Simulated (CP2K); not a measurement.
# IBr (iodine monobromide): PM6

Aim: the energy change on altering one bond length of IBr (iodine monobromide) at PM6, from 2 runs. 

The results are computed with CP2K 2026.2.

18 further runs of the same task are left out: 13 that didn't finish, 5 set aside as unsound or not needed.

**Measured values to compare with.**

From NIST CCCBDB, for the gas: dipole moment 0.74 D.

The runs below are set against these values where they give the same quantity.

### Step 1. Starting point

The species is IBr (2 atoms), meant as a singlet with charge 0. As SMILES, `BrI`. Geometry: relaxed at PBE0-D4/def2-TZVP.

Bond lengths: Br1–I2 2.464 Å.

### Step 2. The energy at PM6

File gas.inp:

```
&GLOBAL
   PROJECT_NAME gas
   RUN_TYPE ENERGY
   PRINT_LEVEL MEDIUM
&END GLOBAL

&FORCE_EVAL
   METHOD Quickstep
   &DFT
      CHARGE 0
      MULTIPLICITY 1
      &QS
         METHOD PM6
         EPS_DEFAULT 1.0E-10
         &SE
            &COULOMB
               CUTOFF [angstrom] 50
               RC_RANGE [angstrom] 0
            &END COULOMB
            &EXCHANGE
               CUTOFF [angstrom] 50
               RC_RANGE [angstrom] 0
            &END EXCHANGE
         &END SE
      &END QS
      &POISSON
         PERIODIC NONE
         POISSON_SOLVER ANALYTIC
      &END POISSON
      &SCF
         SCF_GUESS ATOMIC
         EPS_SCF 1.0E-07
         MAX_SCF 30
         &OT ON
            MINIMIZER CG
            PRECONDITIONER FULL_SINGLE_INVERSE
         &END OT
         &OUTER_SCF
            EPS_SCF 1.0E-07
            MAX_SCF 5
         &END OUTER_SCF
      &END SCF
      &PRINT
         &MOMENTS
            PERIODIC F
            REFERENCE COM
            MAX_MOMENT 1
         &END MOMENTS
         &MO_CUBES
            NLUMO 3
            NHOMO -1
            WRITE_CUBE F
         &END MO_CUBES
         &HIRSHFELD OFF
         &END HIRSHFELD
      &END PRINT
   &END DFT
   &SUBSYS
      &CELL
         ABC [angstrom] 12 12 14.5
         PERIODIC NONE
      &END CELL
      &COORD
         SCALED T
         Br   0.50000000   0.50000000   0.41504310
         I    0.50000000   0.50000000   0.58495690
      &END COORD
   &END SUBSYS
&END FORCE_EVAL
```

Run with:

```console
OMP_NUM_THREADS=1 cp2k.psmp -i gas.inp > gas.out 2>&1
```

Log:

```text
CP2K| version string:                                       CP2K version 2026.2
[...]
 GLOBAL| Method name                                                        CP2K
[...]
 GLOBAL| Run type                                                         ENERGY
[...]
                             - Atoms:                                          2
[...]
                             - Spherical basis functions:                     18
[...]
 Number of electrons:                                                         14
[...]
     1 OT CG       0.80E-01    0.0     0.22560933       -17.2207668261 -1.72E+01
[...]
    28 OT CG       0.87E-01    0.0     0.00000006       -17.5270538897 -1.14E-13
  *** SCF run converged in    28 steps ***
  Core-core repulsion energy [eV]:                            228.89941317166915
  Core Hamiltonian energy [eV]:                              -753.60367074707631
  Two-electron integral energy [eV]:                           95.53773261401020
  Electronic energy [eV]:                                    -705.83480444007114
  Total energy [eV]:                                         -476.93539126840199
  Atomic reference energy [eV]:                               477.35571981569711
  Heat of formation [kcal/mol]:                                 9.69300733798716
[...]
 SE_DIPOLE| Moment [Debye]          0.00000008       0.00000016      -0.71215278
 SE_DIPOLE| Derivative [a.u.]       0.00000000       0.00000000       0.00000000
 *** WARNING in qs_scf_post_se.F:140 :: Printing of MO cube files not ***
 *** implemented for Semi-Empirical method.                           ***
 ENERGY| Total FORCE_EVAL ( QS ) energy [hartree]            -17.527053889745098
[...]
```

It took 0.83 s on 1 thread of Arm Neoverse N1, shared host; peak memory 0.22 GiB.

### Step 3. The distorted shape

File gas.inp:

```
&GLOBAL
  PROJECT gas
  RUN_TYPE ENERGY
  PRINT_LEVEL MEDIUM
&END

&FORCE_EVAL
  METHOD QS
  &DFT
    ! Quickstep
    &QS
      METHOD PM6
      EPS_DEFAULT 1.0E-10
      &SE
        &COULOMB
          CUTOFF [angstrom] 50
          RC_RANGE [angstrom] 0
        &END
        &EXCHANGE
          CUTOFF [angstrom] 50
          RC_RANGE [angstrom] 0
        &END
      &END
    &END
    &POISSON
      PERIODIC NONE
      POISSON_SOLVER ANALYTIC
    &END
    &SCF
      SCF_GUESS ATOMIC
      EPS_SCF 1.0E-07
      MAX_SCF 30
      &OT
        MINIMIZER CG
        PRECONDITIONER FULL_SINGLE_INVERSE
      &END
      &OUTER_SCF
        EPS_SCF 1.0E-07
        MAX_SCF 5
      &END
    &END
    ! extra output
    &PRINT
      &MOMENTS
        PERIODIC F
        REFERENCE COM
        MAX_MOMENT 1
      &END
      &MO_CUBES
        NLUMO 3
        NHOMO -1
        WRITE_CUBE F
      &END
      &HIRSHFELD OFF
      &END
    &END
  &END
  ! structure
  &SUBSYS
    &CELL
      ABC 12 12 17.4
      PERIODIC NONE
    &END
    &COORD
      SCALED T
      Br   0.50000000   0.50000000   0.34424713
      I    0.50000000   0.50000000   0.65575287
    &END
  &END
&END
```

Run with:

```console
OMP_NUM_THREADS=1 cp2k.psmp -i gas.inp -o gas.out
```

Log:

```text
CP2K| version string:                                       CP2K version 2026.2
[...]
 GLOBAL| Method name                                                        CP2K
[...]
 GLOBAL| Run type                                                         ENERGY
[...]
                             - Atoms:                                          2
[...]
                             - Spherical basis functions:                     18
[...]
 Number of electrons:                                                         14
[...]
     1 OT CG       0.80E-01    0.0     0.22312526       -17.1842949684 -1.72E+01
[...]
    20 OT CG       0.89E-01    0.0     0.00000008       -17.3314845035 -1.31E-13
  *** SCF run converged in    20 steps ***
  Core-core repulsion energy [eV]:                            122.55937053452639
  Core Hamiltonian energy [eV]:                              -745.02912768142573
  Two-electron integral energy [eV]:                          301.71215903894523
  Electronic energy [eV]:                                    -594.17304816195315
  Total energy [eV]:                                         -471.61367762742668
  Atomic reference energy [eV]:                               477.35571981569711
  Heat of formation [kcal/mol]:                               132.41464902658043
[...]
 SE_DIPOLE| Moment [Debye]         -0.00000015      -0.00000019      -1.77814525
 SE_DIPOLE| Derivative [a.u.]       0.00000000       0.00000000       0.00000000
 *** WARNING in qs_scf_post_se.F:140 :: Printing of MO cube files not ***
 *** implemented for Semi-Empirical method.                           ***
 ENERGY| Total FORCE_EVAL ( QS ) energy [hartree]            -17.331484503453371
[...]
```

Wall time 1.5 s (1 thread of Arm Neoverse N1, shared host); peak memory 0.22 GiB.

### Step 4. Outcome

At PM6:

| quantity | value |
| --- | --- |
| first shape: total energy | -17.52705 Eh |
| first shape: dipole moment | 0.71 D |
| first shape: heat of formation | 9.7 kcal/mol |
| distorted shape: total energy | -17.33148 Eh |
| distorted shape: dipole moment | 1.78 D |
| distorted shape: heat of formation | 132.4 kcal/mol |
| energy change with the Br1–I2 bond stretched from 2.464 to 5.420 Å | 5.322 eV |

In words: One bond (distorted shape) is far stretched, which a spin-restricted single reference describes badly. With the Br1–I2 bond stretched from 2.464 to 5.420 Å the energy rises by 5.32 eV (123 kcal/mol). The first shape isn't relaxed at this level, so the change isn't measured from a minimum. A restricted reference can't describe the breaking bond well at this length. The measured dipole moment is 0.74 D (NIST CCCBDB); the computed value is 0.03 D (4 %) too low.
